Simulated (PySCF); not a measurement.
**GaSiH7O (SMILES [SiH3][OH+][GaH3-]) at SVWN5/6-31G(d) (spherical functions)**

What is the energy change on altering one bond length of GaSiH7O at SVWN5/6-31G* (spherical functions)? The job is set up through a Python script.

The results are computed with PySCF 2.14.0.

### 1 Starting point

The species is GaSiH7O (10 atoms), meant as a singlet with charge 0. As SMILES, `[SiH3][OH+][GaH3-]`. The shape is that of a PBE0-D4/def2-TZVP optimisation.

Bond lengths: Si1–O2 1.685 Å, O2–Ga3 2.176 Å, Si1–H4 1.485 Å, Si1–H5 1.480 Å, Si1–H6 1.475 Å, O2–H7 0.960 Å, Ga3–H8 1.571 Å, Ga3–H9 1.583 Å, Ga3–H10 1.578 Å. Some angles: Si1–O2–Ga3 118.1°, Si1–O2–H7 117.7°, Ga3–O2–H7 112.1°, O2–Si1–H4 106.7°, O2–Si1–H5 110.5°, O2–Si1–H6 105.9°, O2–Ga3–H8 100.1°, O2–Ga3–H9 92.2°, O2–Ga3–H10 95.6°, H4–Si1–H5 110.0°.

### 2 A single-point energy at SVWN5/6-31G(d) (spherical functions)

File job.py:

```python
from pyscf import gto, dft

system = gto.M(
    atom='''
Si    -0.915950     1.285203    -2.436424
O     -1.459247    -0.441629     0.184248
Ga     1.666927    -1.041239     2.787724
H     -3.339335     1.398397    -3.845593
H      1.050688     0.076912    -4.015479
H     -0.131525     3.804397    -1.539182
H     -2.501808    -1.917694     0.019086
H      0.579390     0.277034     5.216211
H      3.563268     0.479046     1.044263
H      1.644629    -4.016802     2.590626
''',
    spin=0,
    basis='6-31g*',
    unit='bohr',
    verbose=4,
    max_memory=1860,
)

ks = dft.RKS(system)
ks.xc = 'svwn'
ks.grids.level = 5
ks.conv_tol = 1e-10
ks.kernel()
if not ks.converged:
    ks = ks.newton().run(ks.mo_coeff, ks.mo_occ)

e_tot = ks.e_tot
print('E(%s) = %.9f' % ('SVWN5', e_tot))
```

Run with:

```
$ OMP_NUM_THREADS=1 python job.py
```

Output:

```text
PySCF version 2.14.0

[INPUT] num. atoms = 10
[INPUT] num. electrons = 60
[INPUT] charge = 0
[INPUT] spin (= nelec alpha-beta = 2S) = 0
[INPUT] symmetry False subgroup None
[INPUT] Mole.unit = bohr
[INPUT] Symbol           X                Y                Z      unit          X                Y                Z       unit  Magmom
[INPUT]  1 Si    -0.484699866342   0.680100139006  -1.289300056939 AA   -0.915950000000   1.285203000000  -2.436424000000 Bohr   0.0
[INPUT]  2 O     -0.772200257503  -0.233700002481   0.097499842758 AA   -1.459247000000  -0.441629000000   0.184248000000 Bohr   0.0
[INPUT]  3 Ga     0.882099780667  -0.550999949921   1.475200011135 AA    1.666927000000  -1.041239000000   2.787724000000 Bohr   0.0
[INPUT]  4 H     -1.767099981628   0.739999824219  -2.035000178073 AA   -3.339335000000   1.398397000000  -3.845593000000 Bohr   0.0
[INPUT]  5 H      0.556000145387   0.040700077646  -2.124899977728 AA    1.050688000000   0.076912000000  -4.015479000000 Bohr   0.0
[INPUT]  6 H     -0.069600032666   2.013200193692  -0.814500037858 AA   -0.131525000000   3.804397000000  -1.539182000000 Bohr   0.0
[INPUT]  7 H     -1.323899779697  -1.014799962318   0.010099876248 AA   -2.501808000000  -1.917694000000   0.019086000000 Bohr   0.0
[INPUT]  8 H      0.306599984235   0.146600079450   2.760299988550 AA    0.579390000000   0.277034000000   5.216211000000 Bohr   0.0
[INPUT]  9 H      1.885600222000   0.253500226182   0.552600181807 AA    3.563268000000   0.479046000000   1.044263000000 Bohr   0.0
[INPUT] 10 H      0.870300187218  -2.125600079178   1.370900241217 AA    1.644629000000  -4.016802000000   2.590626000000 Bohr   0.0

nuclear repulsion = 256.165782244165
number of shells = 40
number of NR pGTOs = 201
number of NR cGTOs = 78
basis = 6-31g*
ecp = {}

******** <class 'pyscf.dft.rks.RKS'> ********
method = RKS
initial guess = minao
damping factor = 0
level_shift factor = 0
DIIS = <class 'pyscf.scf.diis.CDIIS'>
diis_start_cycle = 1
diis_space = 8
diis_damp = 0
SCF conv_tol = 1e-10
SCF conv_tol_grad = None
SCF max_cycles = 50
direct_scf = True
direct_scf_tol = 1e-13
XC library pyscf.dft.libxc version 7.0.0
    S. Lehtola, C. Steigemann, M. J.T. Oliveira, and M. A.L. Marques.,  SoftwareX 7, 1–5 (2018)
XC functionals = svwn
    P. A. M. Dirac.,  Math. Proc. Cambridge Philos. Soc. 26, 376 (1930)
    F. Bloch.,  Z. Phys. 57, 545 (1929)
    S. H. Vosko, L. Wilk, and M. Nusair.,  Can. J. Phys. 58, 1200 (1980)
radial grids:
    Treutler-Ahlrichs [JCP 102, 346 (1995); DOI:10.1063/1.469408] (M4) radial grids

becke partition: Becke, JCP 88, 2547 (1988); DOI:10.1063/1.454033
pruning grids: <function nwchem_prune>
grids dens level: 5
symmetrized grids: False
atomic radii adjust function: <function treutler_atomic_radii_adjust>
small_rho_cutoff = 0
Set gradient conv threshold to 1e-05
Initial guess from minao.
tot grids = 296592
init E= -2288.09867503949
  HOMO = -0.3028310618178  LUMO = -0.0917121598979396  gap/eV = 5.74484
cycle= 1 E= -2288.5602524547  delta_E= -0.462  |g|= 0.951  |ddm|= 2.64
  HOMO = -0.163781997773088  LUMO = -0.0408752547201234  gap/eV = 3.34446
cycle= 2 E= -2288.1245891704  delta_E= 0.436  |g|= 1.84  |ddm|= 1.64
  HOMO = -0.229931302319065  LUMO = -0.0719261648166443  gap/eV = 4.29954
cycle= 3 E= -2288.6702262544  delta_E= -0.546  |g|= 0.286  |ddm|= 1.38
  HOMO = -0.233109659819822  LUMO = -0.0633372215023926  gap/eV = 4.61974
cycle= 4 E= -2288.68482086337  delta_E= -0.0146  |g|= 0.0599  |ddm|= 0.224
  HOMO = -0.239919589277032  LUMO = -0.0641899207491941  gap/eV = 4.78185
cycle= 5 E= -2288.68523317738  delta_E= -0.000412  |g|= 0.0148  |ddm|= 0.0611
  HOMO = -0.238150795098652  LUMO = -0.0643729081295619  gap/eV = 4.72874
cycle= 6 E= -2288.6852951856  delta_E= -6.2e-05  |g|= 0.00202  |ddm|= 0.0213
  HOMO = -0.238039726761443  LUMO = -0.0642672489251108  gap/eV = 4.72859
cycle= 7 E= -2288.6852965968  delta_E= -1.41e-06  |g|= 0.000457  |ddm|= 0.00326
  HOMO = -0.238043490273375  LUMO = -0.0642916756331071  gap/eV = 4.72803
cycle= 8 E= -2288.68529666143  delta_E= -6.46e-08  |g|= 8.69e-05  |ddm|= 0.000667
  HOMO = -0.238050543206715  LUMO = -0.0642956441215086  gap/eV = 4.72811
cycle= 9 E= -2288.6852966637  delta_E= -2.27e-09  |g|= 9.45e-06  |ddm|= 0.000115
  HOMO = -0.238051165470808  LUMO = -0.0642958938730311  gap/eV = 4.72812
cycle= 10 E= -2288.68529666375  delta_E= -4.73e-11  |g|= 1.69e-06  |ddm|= 1.85e-05
  HOMO = -0.238050935021831  LUMO = -0.0642959113530885  gap/eV = 4.72812
Extra cycle  E= -2288.68529666374  delta_E= 8.64e-12  |g|= 1.6e-06  |ddm|= 5.56e-06
converged SCF energy = -2288.68529666374
E(SVWN5) = -2288.685296664
```

Wall time 9.9 s (1 thread of Intel Xeon at 2.70GHz, shared host); peak memory 0.27 GiB.

### 3 The distorted shape

File run.py:

```python
from pyscf import gto, dft

mol = gto.M(
    atom='''
Si    -1.543513    -0.730226    -3.154244
O     -2.086809    -2.457058    -0.533572
Ga     1.039364    -3.056668     2.069904
H     -3.966898    -0.617031    -4.563413
H      0.423125    -1.938517    -4.733299
H     -0.131525     3.804397    -1.539182
H     -3.129371    -3.933123    -0.698734
H     -0.048173    -1.738395     4.498391
H      2.935705    -1.536383     0.326443
H      1.017066    -6.032231     1.872806
''',
    unit='bohr',
    basis='6-31g*',
    spin=0,
    verbose=4,
    max_memory=1860,
    charge=0,
)

mf = dft.RKS(mol, xc='svwn')
mf.grids.level = 5
mf.conv_tol = 1e-10
mf.kernel()
if not mf.converged:
    mf = mf.newton().run(mf.mo_coeff, mf.mo_occ)

energy = mf.e_tot
print(f'total energy: {energy:.8f} hartree')
```

Run with:

```
$ OMP_NUM_THREADS=1 python run.py
```

Output:

```text
PySCF version 2.14.0

[INPUT] num. atoms = 10
[INPUT] num. electrons = 60
[INPUT] charge = 0
[INPUT] spin (= nelec alpha-beta = 2S) = 0
[INPUT] symmetry False subgroup None
[INPUT] Mole.unit = bohr
[INPUT] Symbol           X                Y                Z      unit          X                Y                Z       unit  Magmom
[INPUT]  1 Si    -0.816791904359  -0.386418958021  -1.669154042481 AA   -1.543513000000  -0.730226000000  -3.154244000000 Bohr   0.0
[INPUT]  2 O     -1.104291766343  -1.300219099509  -0.282354142785 AA   -2.086809000000  -2.457058000000  -0.533572000000 Bohr   0.0
[INPUT]  3 Ga     0.550007742651  -1.617519046948   1.095346025592 AA    1.039364000000  -3.056668000000   2.069904000000 Bohr   0.0
[INPUT]  4 H     -2.099192019644  -0.326518743631  -2.414854163616 AA   -3.966898000000  -0.617031000000  -4.563413000000 Bohr   0.0
[INPUT]  5 H      0.223908107371  -1.025819019381  -2.504753963270 AA    0.423125000000  -1.938517000000  -4.733299000000 Bohr   0.0
[INPUT]  6 H     -0.069600032666   2.013200193692  -0.814500037858 AA   -0.131525000000   3.804397000000  -1.539182000000 Bohr   0.0
[INPUT]  7 H     -1.655991817714  -2.081319059345  -0.369754109295 AA   -3.129371000000  -3.933123000000  -0.698734000000 Bohr   0.0
[INPUT]  8 H     -0.025492053782  -0.919919017577   2.380446003008 AA   -0.048173000000  -1.738395000000   4.498391000000 Bohr   0.0
[INPUT]  9 H      1.553508183984  -0.813018870845   0.172746196264 AA    2.935705000000  -1.536383000000   0.326443000000 Bohr   0.0
[INPUT] 10 H      0.538208149202  -3.192119176205   0.991046255674 AA    1.017066000000  -6.032231000000   1.872806000000 Bohr   0.0

nuclear repulsion = 252.604087562325
number of shells = 40
number of NR pGTOs = 201
number of NR cGTOs = 78
basis = 6-31g*
ecp = {}

******** <class 'pyscf.dft.rks.RKS'> ********
method = RKS
initial guess = minao
damping factor = 0
level_shift factor = 0
DIIS = <class 'pyscf.scf.diis.CDIIS'>
diis_start_cycle = 1
diis_space = 8
diis_damp = 0
SCF conv_tol = 1e-10
SCF conv_tol_grad = None
SCF max_cycles = 50
direct_scf = True
direct_scf_tol = 1e-13
XC library pyscf.dft.libxc version 7.0.0
    S. Lehtola, C. Steigemann, M. J.T. Oliveira, and M. A.L. Marques.,  SoftwareX 7, 1–5 (2018)
XC functionals = svwn
    P. A. M. Dirac.,  Math. Proc. Cambridge Philos. Soc. 26, 376 (1930)
    F. Bloch.,  Z. Phys. 57, 545 (1929)
    S. H. Vosko, L. Wilk, and M. Nusair.,  Can. J. Phys. 58, 1200 (1980)
radial grids:
    Treutler-Ahlrichs [JCP 102, 346 (1995); DOI:10.1063/1.469408] (M4) radial grids

becke partition: Becke, JCP 88, 2547 (1988); DOI:10.1063/1.454033
pruning grids: <function nwchem_prune>
grids dens level: 5
symmetrized grids: False
atomic radii adjust function: <function treutler_atomic_radii_adjust>
small_rho_cutoff = 0
Set gradient conv threshold to 1e-05
Initial guess from minao.
tot grids = 296592
init E= -2287.96963376949
  HOMO = -0.237318674733491  LUMO = -0.12836849210772  gap/eV = 2.96469
cycle= 1 E= -2288.44234859772  delta_E= -0.473  |g|= 0.953  |ddm|= 2.65
  HOMO = -0.180656903073401  LUMO = -0.135718820785738  gap/eV = 1.22283
cycle= 2 E= -2287.79787893194  delta_E= 0.644  |g|= 2.06  |ddm|=  1.8
  HOMO = -0.227456841539389  LUMO = -0.126741496032292  gap/eV = 2.74060
cycle= 3 E= -2288.51565674778  delta_E= -0.718  |g|= 0.431  |ddm|= 1.66
  HOMO = -0.233652586944951  LUMO = -0.13455130084163  gap/eV = 2.69668
cycle= 4 E= -2288.54870715701  delta_E= -0.0331  |g|= 0.18  |ddm|= 0.714
  HOMO = -0.232732607398773  LUMO = -0.131470212538976  gap/eV = 2.75549
cycle= 5 E= -2288.5428948793  delta_E= 0.00581  |g|= 0.192  |ddm|= 0.654
  HOMO = -0.236154794485185  LUMO = -0.137875114702363  gap/eV = 2.67433
cycle= 6 E= -2288.56955953317  delta_E= -0.0267  |g|= 0.0205  |ddm|= 0.384
  HOMO = -0.235031640168897  LUMO = -0.138051578605327  gap/eV = 2.63896
cycle= 7 E= -2288.56976743158  delta_E= -0.000208  |g|= 0.00335  |ddm|= 0.0329
  HOMO = -0.235353607217848  LUMO = -0.138214613071356  gap/eV = 2.64329
cycle= 8 E= -2288.56977120724  delta_E= -3.78e-06  |g|= 0.000644  |ddm|= 0.00528
  HOMO = -0.235281437725405  LUMO = -0.138158970808214  gap/eV = 2.64284
cycle= 9 E= -2288.5697714181  delta_E= -2.11e-07  |g|= 0.000155  |ddm|= 0.00148
  HOMO = -0.235296982769088  LUMO = -0.138177803207459  gap/eV = 2.64275
cycle= 10 E= -2288.56977143213  delta_E= -1.4e-08  |g|= 4.02e-05  |ddm|= 0.000361
  HOMO = -0.235292517501438  LUMO = -0.138169261348403  gap/eV = 2.64286
cycle= 11 E= -2288.56977143289  delta_E= -7.57e-10  |g|= 1.09e-05  |ddm|= 8.95e-05
  HOMO = -0.235292571462497  LUMO = -0.138170610659756  gap/eV = 2.64282
cycle= 12 E= -2288.56977143298  delta_E= -9.37e-11  |g|= 2.12e-06  |ddm|= 2.28e-05
  HOMO = -0.235292658174838  LUMO = -0.138170291917425  gap/eV = 2.64283
Extra cycle  E= -2288.56977143297  delta_E= 1.09e-11  |g|= 3.46e-06  |ddm|= 6.99e-06
converged SCF energy = -2288.56977143297
total energy: -2288.56977143 hartree
```

Wall time 11 s (1 thread of Intel Xeon at 2.70GHz, shared host); peak memory 0.27 GiB.

### 4 Outcome

Level: SVWN5/6-31G* (spherical functions).

```
                                                          quantity           value
                                         first shape: total energy  -2288.68530 Eh
                                        first shape: dipole moment          3.82 D
                                          first shape: HOMO energy        -6.48 eV
                                          first shape: LUMO energy        -1.75 eV
                                        first shape: HOMO–LUMO gap         4.73 eV
                                     distorted shape: total energy  -2288.56977 Eh
                                    distorted shape: dipole moment          4.23 D
                                      distorted shape: HOMO energy        -6.40 eV
                                      distorted shape: LUMO energy        -3.76 eV
                                    distorted shape: HOMO–LUMO gap         2.64 eV
energy change with the Si1–H6 bond stretched from 1.475 to 2.655 Å        3.144 eV
```

In words: With the Si1–H6 bond stretched from 1.475 to 2.655 Å the energy rises by 3.14 eV (72 kcal/mol). The first shape isn't relaxed at this level, so the change isn't measured from a minimum.
